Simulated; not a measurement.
**Li: further runs on a relaxed guess**

Aim: for this structure of Li, compute bands, density of states and charges, tighten the relaxation and test it by its phonons.

Method: DFT PBE, scalar-relativistic, plane waves, PAW.

1 further run of the same task is left out (set aside as unsound or not needed).

### Step 1. The structure to begin with

It takes space group C2/c (No. 15, monoclinic). The conventional cell has a = 3.053 Å, b = 5.272 Å, c = 5.028 Å, α = 90.00°, β = 90.28°, γ = 90.00°. Li (site symmetry 2) has 12 Li at 3.05 to 3.07 Å as nearest neighbours.

Cell or atoms stand a little off a more symmetric structure (P6_3/mmc at a tolerance of 0.3 Å), so results at this geometry aren't those of that ideal crystal.

Coordinates:

```xyz
2
Lattice="1.5264 -2.6362 0.0145 1.5264 2.6362 0.0145 -0.0228 0.0000 5.0275" Properties=species:S:1:pos:R:3 pbc="T T T"
Li    1.5207    0.8815    1.2714
Li    1.5092   -0.8815    3.7852
```

The cell was relaxed beforehand at this level, from a generated guess; it is a trial structure. At a tolerance of 0.05 Å it has space group P6_3/mmc (No. 194); it has 20.23 Å³/atom, an uncorrected energy of -0.00 eV/atom over the standard state.

### Step 2. Bands, states and charges

Contents of input.yaml:

```yaml
crystal:
  lattice:
    - [1.5263663478, -2.6362132722, 0.014525183]
    - [1.5263663478, 2.6362132722, 0.014525183]
    - [-0.0228404612, 0.0, 5.0275345696]
  atoms:
    - { symbol: Li, position: [0.3328150937, 0.6671849063, 0.25] }
    - { symbol: Li, position: [0.6671849063, 0.3328150937, 0.75] }
basis:
  ecutwfc: 420
kpoints:
  mp_grid: { grid: [20, 20, 12] }
  band_path:
    path:
      - [[0.0, 0.0, 0.0], [0.5, -0.5, 0.0], [0.5, -0.5, -0.5], [0.0, 0.0, -0.5], [0.0, 0.0, 0.0]]
      - [[0.0, -0.5, -0.5], [0.0, 0.0, 0.0], [0.0, -0.5, 0.0]]
    npoints: 14
hamiltonian:
  xc: pbe
scf:
  occupations: { method: gaussian, width: 0.1 }
  n_extra_bands: 6
output:
  forces: true
  stress: true
  eigenvalues: true
  populations: true
  dos: { projected: true, de: 0.02, nscf_kmesh: { grid: [24, 24, 15] } }
  bader: true
  write_density: true
  write_potential: true
  elf: true
  volumetric_format: npy
```

On the command line:

```sh
dft run input.yaml --threads 1 --pin off --max-ram 2560MiB --backend cpu --events-out ev --progress --plain --runs-dir out
```

Standard output:

```text
Warning: RAYON_NUM_THREADS=1 ignored (pool sized by the plan → 1); use --threads N
scf.n_extra_bands = 6 over 3 filled bands (N_el = 6.0): the run solves 9 bands
Engine: dft, aarch64-unknown-linux-gnu
Pseudopotentials: kind: paw
Pseudopotential: Li, paw, valence charge 3, recommended cutoff 420 eV (normal), Li.paw
Functional definition: PBE
  parameter kappa = 0.804
  parameter beta = 0.06672455060314922
  exchange = pbe_x(kappa = kappa, mu = beta*pi^2/3)
  correlation = pbe_c(beta = beta)
Crystal: 2 atoms, lattice volume = 40.462 Å³
Basis set: ecut = 420 eV, 785 PW (Γ), exchange–correlation on 48×48×72 points (8 copies of the dense FFT grid, shifted against one another)
Bands: 9, of which v1, the nominal top of the filled ones, is band 3 counted from 1 (2 counted from 0)
Symmetry: 4 space group operations
Space group: C2/c (ITA 15), of the structure as read, at distance tolerance 3.4e-5 Å
k-points: 1272 of 4800
Non-local potential: Li, projectors of the file, l = 0: 3, l = 1: 2, l = 2: 1
PAW form: soft (Blöchl's): semilocal exchange-correlation on the pseudo side does not see the compensation charge
PAW one-centre angular grid: Li, 110 points (default); XC on 64 Gauss nodes
Initial density: superposition of atomic densities (neutral atoms: chi_scale 0, normalization atom), corrected by the library's trained network
Initial wavefunctions: pseudopotential atomic-orbital guess
Functional: x = pbe(κ = 0.804, μ = 0.2195149727645171), c = pbe(β = 0.06672455060314922)
SCF iter   1: F=—  HF=-409.378615 eV  |F-HF|=—  |Δ(HF+E_count)|=         —  Δρ=1.59e-4  dr2=9.99e-6  ethr=1.77e-3  ⟨swp⟩=4.0  Hψ=69386  notcnv=0
preconditioner: auto → none  [metal: Δε(μ)=0.007 eV  Ē_g=8.120 eV  σ=0.100 eV  W_gap=0.04  n_scr=2 (ndim 8)  ℏωp=8.3 eV  f_vac=0.000  D(μ)=1.01/eV (n_scr^D=2)  sad-step TF]
SCF iter   2: F=—  HF=-409.378582 eV  |F-HF|=—  |Δ(HF+E_count)|=   3.27e-5  Δρ=1.05e-4  dr2=4.74e-6  ethr=1.67e-7  ⟨swp⟩=2.4  Hψ=25332  notcnv=0  defer=30
iter 3 did not close the SCF: its close was put off for the readings that it lacked (scf_convergence_deferred on its scf_iter line)
SCF iter   3: F=-409.378584 eV  HF=-409.378584 eV  |F-HF|=7.18e-8  |Δ(HF+E_count)|=   1.60e-6  Δρ=1.15e-5  dr2=4.81e-8  ethr=7.90e-8  ⟨swp⟩=1.8  Hψ=11176  notcnv=0  defer=30
iter 4 did not close the SCF: its close was put off for the readings that it lacked (scf_convergence_deferred on its scf_iter line)
SCF iter   4: F=-409.378584 eV  HF=-409.378584 eV  |F-HF|=3.41e-9  |Δ(HF+E_count)|=   6.60e-8  Δρ=2.74e-6  dr2=2.06e-9  ethr=8.01e-10  ⟨swp⟩=1.9  Hψ=12644  notcnv=0  defer=30
iter 5 did not close the SCF: its close was put off for the readings that it lacked (scf_convergence_deferred on its scf_iter line)
SCF iter   5: F=-409.378584 eV  HF=-409.378584 eV  |F-HF|=2.96e-12  |Δ(HF+E_count)|=   3.12e-9  Δρ=1.11e-7  dr2=3.86e-12  ethr=3.44e-11  ⟨swp⟩=2.7  Hψ=13808  notcnv=0  defer=30
SCF iter   6: F=-409.378584 eV  HF=-409.378584 eV  |F-HF|=1.71e-13  |Δ(HF+E_count)|=  2.56e-12  Δρ=4.25e-9  dr2=4.55e-15  ethr=1.00e-12  ⟨swp⟩=5.0  Hψ=47291  notcnv=0
SCF 1 converged in 6 iterations: F = -409.378584 eV  dr2 = 4.55e-15
NSCF: frozen V_eff on 86 k-points
NSCF: frozen V_eff on 2257 k-points
SCF converged after 6 iterations
Free energy (F): -409.378584 eV
Harris-Foulkes:  -409.378584 eV  (|F-HF|=1.71e-13)
Internal energy: -409.373521 eV  (E = F + TS)
E sigma→0 (E₀):  -409.376053 eV
Entropy (-TS):   -0.005063 eV (-2.531 meV/atom)
Fermi energy:    1.027526 eV
--- Per-component energies (eV) ---
  E_band       = -182.582433
  E_kinetic    = 42.419038
  E_local      = -264.236760  (includes V_loc(G=0)·N_el)
  E_nonlocal   = -66.487131
  E_hartree    = 78.460482
  E_xc         = -20.141346
  E_vxc        = -25.927405  (∫ρ·V_xc dr)
  E_paw        = -42.023366  (= ΣΔE_a)
  E_vpaw       = -25.271159  (= ΣTr[D̂ρ^β])
  E_aug_tail   = 0.000021  (compensation charges beyond the density's cutoff)
  E_ewald      = -137.364459
  E_smearing   = -0.005063  (= −TS)
  E_closure    = -0.000000  (closes the sum)
  Σ components = -409.378584   (vs F -409.378584, Δ=0.00e0)
--- Forces (eV/Å), atoms counted from 1 ---
  atom   1  Li     0.00000000     0.00022084    -0.00000000
  atom   2  Li    -0.00000000    -0.00022084     0.00000000
  max |Σ_I F_I| component: 0.00e0 eV/Å
--- Stress (GPa, compression-positive) ---
       -0.001680      -0.000000      -0.013122
       -0.000000       0.027057       0.000000
       -0.013122       0.000000      -0.046158
  P = ⅓ Tr σ = -0.0069 GPa (-0.069 kbar)
--- Band table (eV; the first three rows and the last of 1272) ---
  k-point 0: bands = ["-45.4819", "-45.4644", "-2.5471", "0.9604", "3.8640", "13.5893", "13.6446", "14.9852", "15.0109"]
  k-point 1: bands = ["-45.4816", "-45.4647", "-2.5164", "0.7794", "4.1185", "13.6193", "13.6743", "14.8975", "14.9856"]
  k-point 2: bands = ["-45.4807", "-45.4656", "-2.4243", "0.3619", "4.7561", "13.7077", "13.7618", "13.8821", "14.9785"]
  k-point 1271: bands = ["-45.4606", "-45.4606", "1.7345", "1.7345", "4.5484", "4.5484", "10.8874", "10.8874", "12.0706"]
--- Löwdin populations: 2 sites ---
  site symbol       q [e]
     0     Li      2.9111
     1     Li      2.9111
  spilling = 0.029637 (of n_electrons = 6.000000)
--- Bader charges: 2 sites ---
  site symbol  charge [e]  shift [e] shared [e]
     0     Li      0.7910     0.0005     0.0000
     1     Li      0.7910     0.0005     0.0000
  maxima off the nuclei: 6, with 1.5821 electrons
  on the straight line to a nucleus their density falls by 3.7e-2 to 4.8e-2 of itself; PAW files or a low cutoff
  can make one that falls by little (a run on other files and one at a higher cutoff tell): if they did, read the shared
  charge, to which what the maxima have on the atom's side is counted
  estimated error of the sums over rays = 6.2e-4 e
```

It took 95 s on 1 thread of Arm Neoverse V2, shared host; peak memory 0.85 GiB.

By site:

| atom | Löwdin electrons |
| --- | --- |
| Li1 | 2.91 |
| Li2 | 2.91 |

The Löwdin counts miss 0.18 of the 6 electrons, which the atomic orbitals do not span, so they are no charges.

bands.tsv at the labelled points (eV, zero at the Fermi level; the bands nearest the Fermi level):

```
point  band 3  band 4  band 5  band 6  band 7
    Γ   -3.58   -0.07    2.84   12.56   12.62
    Y   -0.06    1.08    4.69    5.84    6.19
    M    0.71    0.71    3.52    3.52    9.86
    A   -2.47   -2.47    7.83    7.83   13.45
    Γ   -3.58   -0.07    2.84   12.56   12.62
   L2    0.67    0.70    3.48    3.53    9.92
    Γ   -3.58   -0.07    2.84   12.56   12.62
   V2   -0.07    1.04    4.67    5.81    6.20
```

Counts of states by energy window (eV from the Fermi level), total and by projection:

```csv
from,to,total,Li 2s
-3,-2,0.43,0.42
-2,-1,0.62,0.59
-1,0,0.83,0.67
0,1,0.92,0.45
1,2,0.82,0.22
2,3,0.33,0.06
3,4,1.05,0.36
4,5,0.90,0.15
5,6,0.84,0.11
```

Below -3 eV lie 4 or so more states.

Axes a, b and c in the maps are those of this run's conventional cell (a, b, c = 3.053, 5.272, 5.028 Å).

Density in a lattice plane of the grid's cell (edges 5.27 and 5.03 Å, at 0.000 of the third edge), which holds Li.

Ten even steps from '0' (0.05 e/Å³) to '9' (7.94 e/Å³):
```
000000000000000000000000
000000000000000000000000
000000001000000000000000
000000146410000000000000
000000279720000000000000
000000146410000000000000
000000001000000000000000
000000000000000000000000
000000000000000000000000
000000000000000000000000
000000000000000000000000
000000000000000000000000
000000000000000010000000
000000000000001464100000
000000000000002797200000
000000000000001464100000
000000000000000010000000
000000000000000000000000
000000000000000000000000
000000000000000000000000
```
Columns run along the first of these edges and rows up along the second, over one cell in 24 and 20 even steps from the bottom left corner. Atoms in the plane (fractional): Li at (0.33, 0.75), Li at (0.67, 0.25).

ELF in the same plane.

Ten even steps from '0' (0.02) to '9' (1.00):
```
666643100013455555666666
666420000000245666666666
665300035300035666655666
664200599940024565555566
664101799961014565555556
664200599940024565555566
665300035300035666655666
666420000000245666666666
666643100013455555666666
766665444445554444456666
666666655555431000134666
666666666654200000002466
666655666653000353000356
666555556542004999500246
665555556541016999710146
666555556542004999500246
666655666653000353000356
666666666654200000002466
666666655555431000134666
766665444445554444456666
```
Columns run along the first of these edges and rows up along the second, over one cell in 24 and 20 even steps from the bottom left corner. Atoms in the plane (fractional): Li at (0.33, 0.75), Li at (0.67, 0.25).

Both are smooth fields of the valence electrons: close to the nuclei they are not physical.

The highest ELF values outside the cores: 0.70 between the atoms, 2.2 Å from Li; 0.63 beside Li, off the lines to its neighbours, 1.6 Å from Li.

### Step 3. Changed: dispersion d4

Contents of input.yaml:

```yaml
crystal:
  lattice:
    - [1.5263663478, -2.6362132722, 0.014525183]
    - [1.5263663478, 2.6362132722, 0.014525183]
    - [-0.0228404612, 0.0, 5.0275345696]
  atoms:
    - { symbol: Li, position: [0.3328150937, 0.6671849063, 0.25] }
    - { symbol: Li, position: [0.6671849063, 0.3328150937, 0.75] }
basis:
  ecutwfc: 420
kpoints:
  mp_grid: { grid: [20, 20, 12] }
hamiltonian:
  xc: pbe
  dispersion: d4
scf:
  occupations: { method: gaussian, width: 0.1 }
output:
  forces: true
  eigenvalues: true
  stress: true
```

On the command line:

```sh
dft run input.yaml --threads 1 --pin off --max-ram 2560MiB --backend cpu --events-out ev --progress --plain --runs-dir out
```

Standard output, cut to the lines that bear on the results:

```text
Warning: RAYON_NUM_THREADS=1 ignored (pool sized by the plan → 1); use --threads N
[...]
[... 3 set-up lines as earlier in the session ...]
[...]
Crystal: 2 atoms, lattice volume = 40.462 Å³
Basis set: ecut = 420 eV, 785 PW (Γ), exchange–correlation on 48×48×72 points (8 copies of the dense FFT grid, shifted against one another)
[...]
--- Forces (eV/Å), atoms counted from 1 ---
  atom   1  Li     0.00000000     0.00022205    -0.00000000
  atom   2  Li    -0.00000000    -0.00022205     0.00000000
[...]
--- Stress (GPa, compression-positive) ---
       -0.153459      -0.000000      -0.013070
       -0.000000      -0.124785       0.000000
       -0.013070       0.000000      -0.197421
  P = ⅓ Tr σ = -0.1586 GPa (-1.586 kbar)
--- Band table (eV; the first three rows and the last of 1272) ---
  k-point 0: bands = ["-45.4819", "-45.4644", "-2.5471", "0.9604", "3.8640", "13.5893", "13.6446"]
[...]
```

Wall time 14 s (1 thread of Arm Neoverse V2, shared host); peak memory 0.66 GiB.

| run | ending | energy change | pressure (GPa) | gap (eV) | force (eV/Å) | cycles | time |
| --- | --- | --- | --- | --- | --- | --- | --- |
| step 2 | converged | 0 | 0.0 | 0.00 | 0.00 | 6 | 95 s |
| variant | converged | -19.5 meV/atom (offset of the dispersion model) | -0.2 | 0.00 | 0.00 | 6 | 14 s |

Changing the dispersion term moves the energy by -19.5 meV/atom. The dispersion term adds attraction between atoms and pulls the pressure down.

(Continued in part 2 of 3.)
